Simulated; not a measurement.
# KMnF3 (Pm-3m): the volume at zero pressure

Where does the pressure of KMnF3 (Pm-3m) vanish?

Method: DFT PBE+U (U_eff = 3.9 eV on Mn 3d), scalar-relativistic, plane waves, PAW.

These runs use a low cutoff (300 eV) and a coarse mesh on purpose, to show what cheap settings give: their numbers aren't properties of the material.

## (1) The system as given

Symmetry: Pm-3m, No. 221, cubic system. Conventional cell: a = 4.189 Å, b = 4.189 Å, c = 4.189 Å, α = 90.00°, β = 90.00°, γ = 90.00°. Around K (site symmetry m-3m) lie 12 F at 2.96 Å. Around Mn (site symmetry m-3m) lie 6 F at 2.09 Å. Around F (site symmetry 4/mmm) lie 2 Mn at 2.09 Å and 4 K at 2.96 Å.

As a file:

```
CELL_PARAMETERS angstrom
4.18930 0.00000 0.00000
0.00000 4.18930 0.00000
0.00000 0.00000 4.18930
ATOMIC_POSITIONS crystal
K 0.50000 0.50000 0.50000
Mn 0.00000 0.00000 0.00000
F 0.50000 0.00000 0.00000
F 0.00000 0.50000 0.00000
F 0.00000 0.00000 0.50000
```

The moments start at Mn 5.00 μB.

## (2) First run, at the start cell

File input.yaml:

```yaml
crystal:
  lattice:
    - [4.1893, 0.0, 0.0]
    - [0.0, 4.1893, 0.0]
    - [0.0, 0.0, 4.1893]
  atoms:
    - { symbol: K, position: [0.5, 0.5, 0.5] }
    - { symbol: Mn, position: [0.0, 0.0, 0.0], spin: 5.0 }
    - { symbol: F, position: [0.5, 0.0, 0.0] }
    - { symbol: F, position: [0.0, 0.5, 0.0] }
    - { symbol: F, position: [0.0, 0.0, 0.5] }
basis:
  ecutwfc: 300
  ecutrho_ratio: 4
kpoints:
  mp_grid: { grid: [3, 3, 3] }
hamiltonian:
  xc: pbe
  hubbard: { sites: [{ species: Mn, l: d, u_eff: 3.9 }] }
scf:
  occupations: { method: gaussian, width: 0.05 }
output:
  forces: true
  stress: true
  eigenvalues: true
  populations: true
  hubbard: { sites: [{ species: Mn, l: d }] }
magnetization:
  spin_polarized: true
```

The run is started by

```console
dft run input.yaml --threads 2 --pin off --max-ram 5120MiB --backend cpu --events-out ev --progress --plain --runs-dir out
```

The log of the run:

```text
Warning: basis.ecutwfc = 300 eV is below the records' recommended 420 eV, and the density's cutoff is lower with it unless basis.ecutrho_ratio is high enough to keep the records' density cutoff: compare with a run at a higher cutoff
Warning: basis.ecutrho_ratio = 4 (ecutrho = 1200 eV) is below the records' recommended 1680 eV
Warning: RAYON_NUM_THREADS=2 ignored (pool sized by the plan → 2); use --threads N
K: projections on atomic orbitals take those of the free atom [Ne] 3s2 3p6 4s1, of charge +0.00 (hamiltonian.pseudopotentials.projection_atoms); the dataset's partial waves leave at most 2.3e-7 of an orbital's norm unspanned inside its sphere
Mn: projections on atomic orbitals take those of the free atom [Ne] 3s2 3p6 3d5 4s2, of charge +0.00 (hamiltonian.pseudopotentials.projection_atoms); the dataset's partial waves leave at most 9.0e-7 of an orbital's norm unspanned inside its sphere
F: projections on atomic orbitals take those of the free atom [He] 2s2 2p5, of charge +0.00 (hamiltonian.pseudopotentials.projection_atoms); the dataset's partial waves leave at most 1.6e-8 of an orbital's norm unspanned inside its sphere
Engine: dft, x86_64-unknown-linux-gnu
Pseudopotentials: kind: paw
Pseudopotential: K, paw, valence charge 9, recommended cutoff 420 eV (normal), K.paw
Pseudopotential: Mn, paw, valence charge 15, recommended cutoff 420 eV (normal), Mn.paw
Pseudopotential: F, paw, valence charge 7, recommended cutoff 420 eV (normal), F.paw
Functional definition: PBE
  parameter kappa = 0.804
  parameter beta = 0.06672455060314922
  exchange = pbe_x(kappa = kappa, mu = beta*pi^2/3)
  correlation = pbe_c(beta = beta)
Crystal: 5 atoms, lattice volume = 73.523 Å³
Basis set: ecut = 300 eV, 895 PW (Γ), exchange–correlation on 48×48×48 points (8 copies of the dense FFT grid, shifted against one another)
Bands: 30, of which v1, the nominal top of the filled ones, is band 23 counted from 1 (22 counted from 0)
Symmetry: 48 space group operations
Space group: Pm-3m (ITA 221), of the structure as read, at distance tolerance 4.2e-5 Å
Magnetic group: BNS 221.92 (UNI 1594), of the structure as read, at distance tolerance 4.2e-5 Å
k-points: 4 of 27
Non-local potential: K, projectors of the file, l = 0: 3, l = 1: 2, l = 2: 2
Non-local potential: Mn, projectors of the file, l = 0: 3, l = 1: 2, l = 2: 3, l = 3: 1
Non-local potential: F, projectors of the file, l = 0: 2, l = 1: 2, l = 2: 1
PAW form: soft (Blöchl's): semilocal exchange-correlation on the pseudo side does not see the compensation charge
PAW one-centre angular grid: K, 110 points (default); XC on 64 Gauss nodes
PAW one-centre angular grid: Mn, 590 points (default); XC on 64 Gauss nodes
PAW one-centre angular grid: F, 110 points (default); XC on 64 Gauss nodes
Initial density: superposition of atomic densities (chi_scale 0.1, normalization cell, long waves kept (reshape's long-wave potential 0.00 eV rms))
Starting moments: Σ|m| = 5 μB on 1 of 5 sites
Initial wavefunctions: pseudopotential atomic-orbital guess
Functional: x = pbe(κ = 0.804, μ = 0.2195149727645171), c = pbe(β = 0.06672455060314922)
SCF iter   1: F=—  HF=-7876.632946 eV  |F-HF|=—  |Δ(HF+E_count)|=         —  Δρ=4.01e-1 (↑1.60e-1 ↓4.01e-1)  dr2=2.10e2  dr2_m=1.39e1  M=2.343 μB ∫|m|=2.343 μB  β_m=0.30  ethr=3.10e-3  ⟨swp⟩=6.0  Hψ=1012  notcnv=0
preconditioner: auto → Resta (q_TF=auto, 2.514 Å⁻¹)  ε∞=4.8  [insulator: Δε(μ)=0.107 eV  Ē_g=13.137 eV  σ=0.050 eV  W_gap=0.66  n_scr=18 (ndim 8)  ℏωp=25.6 eV  f_vac=0.018  D(μ)=9.58/eV (n_scr^D=146)  ε∞_Penn≈4.8]
spin=Collinear: Resta preconditioning applied to the charge; magnetization (m = ρ↑ − ρ↓) channel mixes plain (no charge-response kernel on spin).
SCF iter   2: F=—  HF=-7865.233133 eV  |F-HF|=—  |Δ(HF+E_count)|=    1.14e1  Δρ=8.37e-2 (↑6.01e-2 ↓8.37e-2)  dr2=8.25e0  dr2_m=6.17e-1  M=5.000 μB ∫|m|=5.000 μB  β_m=1.00  ethr=3.10e-3  ⟨swp⟩=5.4  Hψ=799  notcnv=0  defer=11
SCF iter   3: F=—  HF=-7863.685535 eV  |F-HF|=—  |Δ(HF+E_count)|=    1.55e0  Δρ=3.88e-2 (↑2.90e-2 ↓3.88e-2)  dr2=2.42e0  dr2_m=3.99e-2  M=5.000 μB ∫|m|=5.004 μB  β_m=1.00  ethr=3.10e-3  ⟨swp⟩=3.1  Hψ=588  notcnv=0  defer=15
SCF iter   4: F=—  HF=-7863.406247 eV  |F-HF|=—  |Δ(HF+E_count)|=   2.79e-1  Δρ=2.19e-2 (↑2.19e-2 ↓1.24e-2)  dr2=3.94e-1  dr2_m=8.81e-2  M=5.000 μB ∫|m|=5.003 μB  β_m=0.30  ethr=3.10e-3  ⟨swp⟩=3.2  Hψ=595  notcnv=0  defer=14
Mixer restart at iter 4: flushing history
spin-set hold released at iteration 4 (site moments contracting): the magnetisation degrees of freedom join the quasi-Newton model from the next iteration; the mixer history was flushed
SCF iter   5: F=—  HF=-7863.494731 eV  |F-HF|=—  |Δ(HF+E_count)|=   8.85e-2  Δρ=1.13e-2 (↑1.13e-2 ↓7.25e-3)  dr2=1.34e-1  dr2_m=3.30e-2  M=5.000 μB ∫|m|=5.004 μB  β_m=0.53  ethr=8.74e-4  ⟨swp⟩=2.5  Hψ=385  notcnv=0  defer=14
SCF iter   6: F=—  HF=-7863.643124 eV  |F-HF|=—  |Δ(HF+E_count)|=   1.48e-1  Δρ=3.80e-3 (↑3.80e-3 ↓3.00e-3)  dr2=2.81e-2  dr2_m=3.11e-3  M=5.000 μB ∫|m|=5.004 μB  β_m=0.61  ethr=2.97e-4  ⟨swp⟩=2.9  Hψ=494  notcnv=0  defer=14
SCF iter   7: F=—  HF=-7863.647691 eV  |F-HF|=—  |Δ(HF+E_count)|=   4.57e-3  Δρ=9.31e-4 (↑9.26e-4 ↓9.31e-4)  dr2=4.17e-3  dr2_m=1.54e-5  M=5.000 μB ∫|m|=5.004 μB  β_m=0.80  ethr=6.25e-5  ⟨swp⟩=2.5  Hψ=425  notcnv=0  defer=14
SCF iter   8: F=—  HF=-7863.647801 eV  |F-HF|=—  |Δ(HF+E_count)|=   1.10e-4  Δρ=3.65e-4 (↑3.65e-4 ↓2.15e-4)  dr2=1.37e-4  dr2_m=2.84e-5  M=5.000 μB ∫|m|=5.004 μB  β_m=0.78  ethr=9.26e-6  ⟨swp⟩=2.1  Hψ=389  notcnv=0  defer=14
SCF iter   9: F=—  HF=-7863.647782 eV  |F-HF|=—  |Δ(HF+E_count)|=   1.96e-5  Δρ=1.05e-4 (↑1.05e-4 ↓1.05e-4)  dr2=2.08e-5  dr2_m=3.42e-7  M=5.000 μB ∫|m|=5.004 μB  β_m=0.84  ethr=3.05e-7  ⟨swp⟩=2.0  Hψ=402  notcnv=0  defer=14
SCF iter  10: F=—  HF=-7863.647785 eV  |F-HF|=—  |Δ(HF+E_count)|=   3.37e-6  Δρ=1.54e-5 (↑1.54e-5 ↓1.52e-5)  dr2=7.83e-7  dr2_m=1.72e-8  M=5.000 μB ∫|m|=5.004 μB  β_m=0.92  ethr=4.62e-8  ⟨swp⟩=2.2  Hψ=396  notcnv=0  defer=14
iter 11 met the thresholds in force, and the SCF goes on: an eigenvalue changes by 0.38 meV, over its tolerance of 0.07 meV (output.eigenvalues, Limitations)
SCF iter  11: F=-7863.647786 eV  HF=-7863.647786 eV  |F-HF|=1.10e-7  |Δ(HF+E_count)|=   9.12e-7  Δρ=4.04e-6 (↑4.04e-6 ↓4.03e-6)  dr2=6.30e-8  dr2_m=3.08e-10  M=5.000 μB ∫|m|=5.004 μB  β_m=0.96  ethr=2.22e-10  ⟨swp⟩=9.6  Hψ=1033  notcnv=0
SCF iter  12: F=-7863.647786 eV  HF=-7863.647786 eV  |F-HF|=2.91e-9  |Δ(HF+E_count)|=   1.25e-7  Δρ=1.19e-6 (↑1.19e-6 ↓7.25e-7)  dr2=1.99e-9  dr2_m=8.98e-11  M=5.000 μB ∫|m|=5.004 μB  ethr=1.40e-10  ⟨swp⟩=2.4  Hψ=762  notcnv=0
SCF 1 converged in 12 iterations: F = -7863.647786 eV  dr2 = 1.99e-9
SCF converged after 12 iterations
an eigenvalue changed by more than its tolerance at an iteration that met the thresholds in force, so the SCF went on 1 time: the last check found none over its tolerance
Magnetization: 5.0000 μB (25.0000 up, 20.0000 down)
Absolute magnetization: 5.0036 μB (∫|ρ↑−ρ↓|, with the PAW one-centre terms)
Spin contamination: 0.0038 ħ² per cell (⟨S²⟩ above its minimum at these occupations)
Per-site moments (μB) at R_I (Å): [(0.0007268144370590653, 1.2219415058502314), (4.2260067562579104, 0.8640431250000001), (0.05484613327495627, 0.8640431250000001), (0.054846133274957604, 0.8640431250000001), (0.054846133274956806, 0.8640431250000001)]
Free energy (F): -7863.647786 eV
Harris-Foulkes:  -7863.647786 eV  (|F-HF|=2.91e-9)
Internal energy: -7863.647786 eV  (E = F + TS)
E sigma→0 (E₀):  -7863.647786 eV
Fermi energy:    7.084517 eV
--- Per-component energies (eV) ---
  E_band       = -532.864268
  E_kinetic    = 1190.220441
  E_local      = -4955.043131  (includes V_loc(G=0)·N_el)
  E_nonlocal   = 478.251887
  E_hartree    = 1961.157658
  E_xc         = -490.121607
  E_vxc        = -619.340519  (∫ρ·V_xc dr)
  E_hubbard    = 0.426293  (on-site DFT+U / exact-exchange correction)
  E_vhub       = -9.296246  (the Hubbard potential's part of the band-sum identity)
  E_paw        = -2690.880739  (= ΣΔE_a)
  E_vpaw       = -540.003432  (= ΣTr[D̂ρ^β])
  E_aug_tail   = 0.030711  (compensation charges beyond the density's cutoff)
  E_ewald      = -3357.689299
  E_smearing   = -0.000000  (= −TS)
  E_closure    = 0.000000  (closes the sum)
  Σ components = -7863.647786   (vs F -7863.647786, Δ=0.00e0)
--- Forces (eV/Å), atoms counted from 1 ---
  atom   1  K      0.00000000     0.00000000     0.00000000
  atom   2  Mn    -0.00000000    -0.00000000    -0.00000000
  atom   3  F      0.00000000    -0.00000000     0.00000000
  atom   4  F      0.00000000     0.00000000    -0.00000000
  atom   5  F      0.00000000     0.00000000     0.00000000
  max |Σ_I F_I| component: 7.03e-29 eV/Å
--- Stress (GPa, compression-positive) ---
        4.457677      -0.000000       0.000000
        0.000000       4.457677       0.000000
        0.000000       0.000000       4.457677
  P = ⅓ Tr σ = 4.4577 GPa (44.577 kbar)
--- Band table (eV; the first three rows and the last of 8) ---
  k-point 0 ↑: bands = ["-74.4375", "-43.1992", "-43.1992", "-43.1992", "-23.2408", "-17.2392", "-16.8914", "-16.8914", "-6.7102", "-6.7102", "-6.7102", "0.5154", "0.5154", "0.5154", "2.1267", "2.1267", "2.1267", "2.2958", "2.2958", "2.2958", "2.4987", "2.4987", "2.4987", "3.2246", "3.2246", "8.7207", "12.6390", "12.6390", "14.8999", "14.8999"]
  k-point 1 ↑: bands = ["-74.4375", "-43.2003", "-43.1980", "-43.1980", "-23.2318", "-17.1667", "-16.8840", "-16.8792", "-6.7207", "-6.6918", "-6.6918", "-0.4682", "0.6102", "0.6102", "1.2832", "1.2832", "1.5614", "2.0082", "2.1973", "2.1973", "2.5129", "3.2330", "3.4594", "3.4594", "4.4928", "10.3686", "12.8094", "13.2508", "14.8096", "14.8096"]
  k-point 2 ↑: bands = ["-74.4375", "-43.2001", "-43.2001", "-43.1980", "-23.2255", "-17.0729", "-16.8818", "-16.8784", "-6.7516", "-6.7285", "-6.6713", "-0.5407", "-0.3890", "0.3534", "0.7040", "1.1623", "1.3658", "1.8242", "1.8868", "2.4672", "3.4357", "3.4555", "3.6550", "3.7971", "5.4465", "11.4684", "13.3436", "13.8162", "14.3313", "14.9600"]
  k-point 3 ↓: bands = ["-69.2995", "-38.1695", "-38.1695", "-38.1687", "-23.2175", "-16.8653", "-16.7392", "-16.7392", "-6.7745", "-6.7745", "-6.7355", "-0.1928", "1.1167", "1.1167", "1.2286", "1.4211", "1.4211", "2.5152", "2.5152", "2.6076", "11.1927", "11.2309", "11.2309", "12.2101", "12.2101", "12.4831", "13.6033", "13.6033", "14.9958", "14.9958"]
Occupation matrices written to <dir>
--- Löwdin populations: 5 sites ---
  site symbol       q [e]    m [muB]
     0      K      8.1726     0.0026
     1     Mn     13.5624     4.7773
     2      F      7.7108     0.0663
     3      F      7.7108     0.0663
     4      F      7.7108     0.0663
  spilling = 0.002946 (of n_electrons = 45.000000)
--- Occupation matrices: 1 shell (run DFT+U table (all-electron-ortho-atomic); ε = 2.81e-3) ---
  Mn1 d_3D: site group Oh (m-3m)
  Mn1 d_3D up     Tr n = 4.9870  λ = 0.995 0.995 0.999 0.999 0.999  [2× z2 0.50 (Eg 1.00) Eg(1.00) | 3× xz 0.33 (T2g 1.00) T2g(1.00)]
  Mn1 d_3D dn     Tr n = 0.2175  λ = 0.026 0.026 0.026 0.070 0.070  [3× xz 0.33 (T2g 1.00) T2g(1.00) | 2× z2 0.50 (Eg 1.00) Eg(1.00)]
  Tr n, λ and their labels are of the run-group-symmetrised matrices; stabiliser: 48 of 96 elements of G0×{1,Θ} (closed), max defect 2.4e-15 at τ = 6.0e-4
```

It took 2.3 s on 2 threads of AMD EPYC 7R43 (Zen 3), shared host; peak memory 0.38 GiB.

Read off: volume 14.705 Å³/atom, pressure 4.46 GPa, gap on the mesh 3.27 eV, moments in the atoms' spheres Mn 4.23; F 0.05 μB.

## (3) The same volume, run 2

Changes to input.yaml since step 2:

```diff
@@ -15,3 +15,3 @@
 kpoints:
-  mp_grid: { grid: [3, 3, 3] }
+  mp_grid: { grid: [4, 4, 4] }
 hamiltonian:
@@ -21,2 +21,3 @@
   occupations: { method: gaussian, width: 0.05 }
+  lower_state_search: "off"
 output:
@@ -29 +30,7 @@
   spin_polarized: true
+checkpoint:
+  read: start.run
+  write: ck
+  compress: false
+  write_wavefunctions: false
+  write_every: 100000
```

start.run holds the state that an earlier run reached from these same starting moments.

The run is started by

```console
dft run input.yaml --threads 2 --pin off --max-ram 5120MiB --backend cpu --events-out ev --progress --plain --runs-dir out
```

The log of the run:

```text
Warning: basis.ecutwfc = 300 eV is below the records' recommended 420 eV, and the density's cutoff is lower with it unless basis.ecutrho_ratio is high enough to keep the records' density cutoff: compare with a run at a higher cutoff
Warning: basis.ecutrho_ratio = 4 (ecutrho = 1200 eV) is below the records' recommended 1680 eV
Warning: RAYON_NUM_THREADS=2 ignored (pool sized by the plan → 2); use --threads N
K: projections on atomic orbitals take those of the free atom [Ne] 3s2 3p6 4s1, of charge +0.00 (hamiltonian.pseudopotentials.projection_atoms); the dataset's partial waves leave at most 2.3e-7 of an orbital's norm unspanned inside its sphere
Mn: projections on atomic orbitals take those of the free atom [Ne] 3s2 3p6 3d5 4s2, of charge +0.00 (hamiltonian.pseudopotentials.projection_atoms); the dataset's partial waves leave at most 9.0e-7 of an orbital's norm unspanned inside its sphere
F: projections on atomic orbitals take those of the free atom [He] 2s2 2p5, of charge +0.00 (hamiltonian.pseudopotentials.projection_atoms); the dataset's partial waves leave at most 1.6e-8 of an orbital's norm unspanned inside its sphere
Engine: dft, x86_64-unknown-linux-gnu
Pseudopotentials: kind: paw
Pseudopotential: K, paw, valence charge 9, recommended cutoff 420 eV (normal), K.paw
Pseudopotential: Mn, paw, valence charge 15, recommended cutoff 420 eV (normal), Mn.paw
Pseudopotential: F, paw, valence charge 7, recommended cutoff 420 eV (normal), F.paw
Functional definition: PBE
  parameter kappa = 0.804
  parameter beta = 0.06672455060314922
  exchange = pbe_x(kappa = kappa, mu = beta*pi^2/3)
  correlation = pbe_c(beta = beta)
Crystal: 5 atoms, lattice volume = 73.523 Å³
Basis set: ecut = 300 eV, 895 PW (Γ), exchange–correlation on 48×48×48 points (8 copies of the dense FFT grid, shifted against one another)
Bands: 30, of which v1, the nominal top of the filled ones, is band 23 counted from 1 (22 counted from 0)
Symmetry: 48 space group operations
Space group: Pm-3m (ITA 221), of the structure as read, at distance tolerance 4.2e-5 Å
Magnetic group: BNS 221.92 (UNI 1594), of the structure as read, at distance tolerance 4.2e-5 Å
k-points: 10 of 64
Non-local potential: K, projectors of the file, l = 0: 3, l = 1: 2, l = 2: 2
Non-local potential: Mn, projectors of the file, l = 0: 3, l = 1: 2, l = 2: 3, l = 3: 1
Non-local potential: F, projectors of the file, l = 0: 2, l = 1: 2, l = 2: 1
PAW form: soft (Blöchl's): semilocal exchange-correlation on the pseudo side does not see the compensation charge
PAW one-centre angular grid: K, 110 points (default); XC on 64 Gauss nodes
PAW one-centre angular grid: Mn, 590 points (default); XC on 64 Gauss nodes
PAW one-centre angular grid: F, 110 points (default); XC on 64 Gauss nodes
Initial density: read from a saved state, or passed on in memory by an earlier SCF of this step, an earlier step, the calling program or the single point that the run made first
Starting moments: Σ|m| = 5 μB on 1 of 5 sites; this step starts from the density that it was given
Initial wavefunctions: pseudopotential atomic-orbital guess
Functional: x = pbe(κ = 0.804, μ = 0.2195149727645171), c = pbe(β = 0.06672455060314922)
iter 1 solved again at ethr=1.51e-7 eV; its pass at ethr=3.10e-3 eV (dr2=6.82e-5 eV) is discarded
SCF iter   1: F=—  HF=-7863.546135 eV  |F-HF|=—  |Δ(HF+E_count)|=         —  Δρ=4.55e-4 (↑4.42e-4 ↓4.55e-4)  dr2=1.58e-4  dr2_m=6.52e-7  M=5.000 μB ∫|m|=5.004 μB  β_m=0.30  ethr=1.51e-7  ⟨swp⟩=3.0  Hψ=3938  notcnv=0
eigensolver tolerance schedule calibrated: the retry pair's looser diagonalisation under-reported the residual by θ = 0.57 (0.13/decade); ethr = c·dr2/N_el runs at the constant in force after the calibration composes with the one it found (an armed cap, an earlier calibration), c = 5.7e-2
preconditioner: auto → Resta (q_TF=auto, 2.514 Å⁻¹)  ε∞=3.7  [insulator: Δε(μ)=2.669 eV  Ē_g=15.671 eV  σ=0.050 eV  W_gap=1.00  n_scr=18 (ndim 8)  ℏωp=25.6 eV  f_vac=0.076  D(μ)=0.00/eV (n_scr^D=0)  ε∞_Penn≈3.7]
spin=Collinear: Resta preconditioning applied to the charge; magnetization (m = ρ↑ − ρ↓) channel mixes plain (no charge-response kernel on spin).
SCF iter   2: F=—  HF=-7863.546101 eV  |F-HF|=—  |Δ(HF+E_count)|=   3.40e-5  Δρ=2.31e-4 (↑2.28e-4 ↓2.31e-4)  dr2=2.85e-5  dr2_m=2.48e-7  M=5.000 μB ∫|m|=5.004 μB  β_m=0.43  ethr=1.51e-7  ⟨swp⟩=2.0  Hψ=945  notcnv=0
SCF iter   3: F=—  HF=-7863.546106 eV  |F-HF|=—  |Δ(HF+E_count)|=   5.58e-6  Δρ=8.29e-5 (↑8.29e-5 ↓7.59e-5)  dr2=5.18e-6  dr2_m=1.24e-7  M=5.000 μB ∫|m|=5.004 μB  β_m=0.66  ethr=3.62e-8  ⟨swp⟩=2.0  Hψ=950  notcnv=0
SCF iter   4: F=—  HF=-7863.546109 eV  |F-HF|=—  |Δ(HF+E_count)|=   2.63e-6  Δρ=1.45e-5 (↑1.45e-5 ↓5.84e-6)  dr2=1.31e-7  dr2_m=2.74e-8  M=5.000 μB ∫|m|=5.004 μB  β_m=0.59  ethr=6.58e-9  ⟨swp⟩=2.0  Hψ=844  notcnv=0
SCF iter   5: F=-7863.546109 eV  HF=-7863.546109 eV  |F-HF|=2.82e-10  |Δ(HF+E_count)|=   3.71e-8  Δρ=3.42e-6 (↑3.42e-6 ↓2.62e-6)  dr2=1.46e-8  dr2_m=2.57e-9  M=5.000 μB ∫|m|=5.004 μB  ethr=1.27e-10  ⟨swp⟩=3.6  Hψ=1899  notcnv=0
SCF 1 converged in 5 iterations: F = -7863.546109 eV  dr2 = 1.46e-8
SCF converged after 5 iterations
Magnetization: 5.0000 μB (25.0000 up, 20.0000 down)
Absolute magnetization: 5.0037 μB (∫|ρ↑−ρ↓|, with the PAW one-centre terms)
Spin contamination: 0.0038 ħ² per cell (⟨S²⟩ above its minimum at these occupations)
Per-site moments (μB) at R_I (Å): [(0.0007054382032117977, 1.2219415058502314), (4.226252305244306, 0.8640431250000001), (0.05495082978853181, 0.8640431250000001), (0.054950829788530046, 0.8640431250000001), (0.054950829788530296, 0.8640431250000001)]
Free energy (F): -7863.546109 eV
Harris-Foulkes:  -7863.546109 eV  (|F-HF|=2.82e-10)
Internal energy: -7863.546109 eV  (E = F + TS)
E sigma→0 (E₀):  -7863.546109 eV
Fermi energy:    7.383849 eV
--- Per-component energies (eV) ---
  E_band       = -532.944869
  E_kinetic    = 1190.762674
  E_local      = -4955.013675  (includes V_loc(G=0)·N_el)
  E_nonlocal   = 477.901417
  E_hartree    = 1961.132910
  E_xc         = -490.258490
  E_vxc        = -619.517203  (∫ρ·V_xc dr)
  E_hubbard    = 0.426664  (on-site DFT+U / exact-exchange correction)
  E_vhub       = -9.295578  (the Hubbard potential's part of the band-sum identity)
  E_paw        = -2690.838989  (= ΣΔE_a)
  E_vpaw       = -540.074657  (= ΣTr[D̂ρ^β])
  E_aug_tail   = 0.030679  (compensation charges beyond the density's cutoff)
  E_ewald      = -3357.689299
  E_smearing   = -0.000000  (= −TS)
  E_closure    = -0.000000  (closes the sum)
  Σ components = -7863.546109   (vs F -7863.546109, Δ=0.00e0)
--- Forces (eV/Å), atoms counted from 1 ---
  atom   1  K      0.00000000    -0.00000000     0.00000000
  atom   2  Mn     0.00000000    -0.00000000    -0.00000000
  atom   3  F     -0.00000000    -0.00000000     0.00000000
  atom   4  F      0.00000000    -0.00000000     0.00000000
  atom   5  F      0.00000000     0.00000000     0.00000000
  max |Σ_I F_I| component: 3.50e-29 eV/Å
--- Stress (GPa, compression-positive) ---
        4.699137       0.000000      -0.000000
        0.000000       4.699137       0.000000
        0.000000       0.000000       4.699137
  P = ⅓ Tr σ = 4.6991 GPa (46.991 kbar)
--- Band table (eV; the first three rows and the last of 20) ---
  k-point 0 ↑: bands = ["-74.4406", "-43.2020", "-43.2020", "-43.2020", "-23.2426", "-17.2452", "-16.8977", "-16.8977", "-6.7116", "-6.7116", "-6.7116", "0.5104", "0.5104", "0.5104", "2.1206", "2.1206", "2.1206", "2.2893", "2.2893", "2.2893", "2.4970", "2.4970", "2.4970", "3.2229", "3.2229", "8.7195", "12.6384", "12.6384", "14.8991", "14.8991"]
[... 3 lines left out ...]
Occupation matrices written to <dir>
--- Löwdin populations: 5 sites ---
  site symbol       q [e]    m [muB]
     0      K      8.1722     0.0024
     1     Mn     13.5620     4.7770
     2      F      7.7112     0.0665
     3      F      7.7112     0.0665
     4      F      7.7112     0.0665
  spilling = 0.002935 (of n_electrons = 45.000000)
--- Occupation matrices: 1 shell (run DFT+U table (all-electron-ortho-atomic); ε = 3.28e-4) ---
  Mn1 d_3D: site group Oh (m-3m)
  Mn1 d_3D up     Tr n = 4.9869  λ = 0.995 0.995 0.999 0.999 0.999  [2× z2 0.50 (Eg 1.00) Eg(1.00) | 3× xz 0.33 (T2g 1.00) T2g(1.00)]
  Mn1 d_3D dn     Tr n = 0.2176  λ = 0.026 0.026 0.026 0.070 0.070  [3× xz 0.33 (T2g 1.00) T2g(1.00) | 2× z2 0.50 (Eg 1.00) Eg(1.00)]
  Tr n, λ and their labels are of the run-group-symmetrised matrices; stabiliser: 48 of 96 elements of G0×{1,Θ} (closed), max defect 2.7e-15 at τ = 7.0e-5
```

Wall time 2.5 s (2 threads of AMD EPYC 7R43 (Zen 3), shared host); peak memory 0.38 GiB.

Read off: volume 14.705 Å³/atom, pressure 4.70 GPa, gap on the mesh 2.67 eV, moments in the atoms' spheres Mn 4.23; F 0.05 μB.

(Continued in part 2 of 4.)
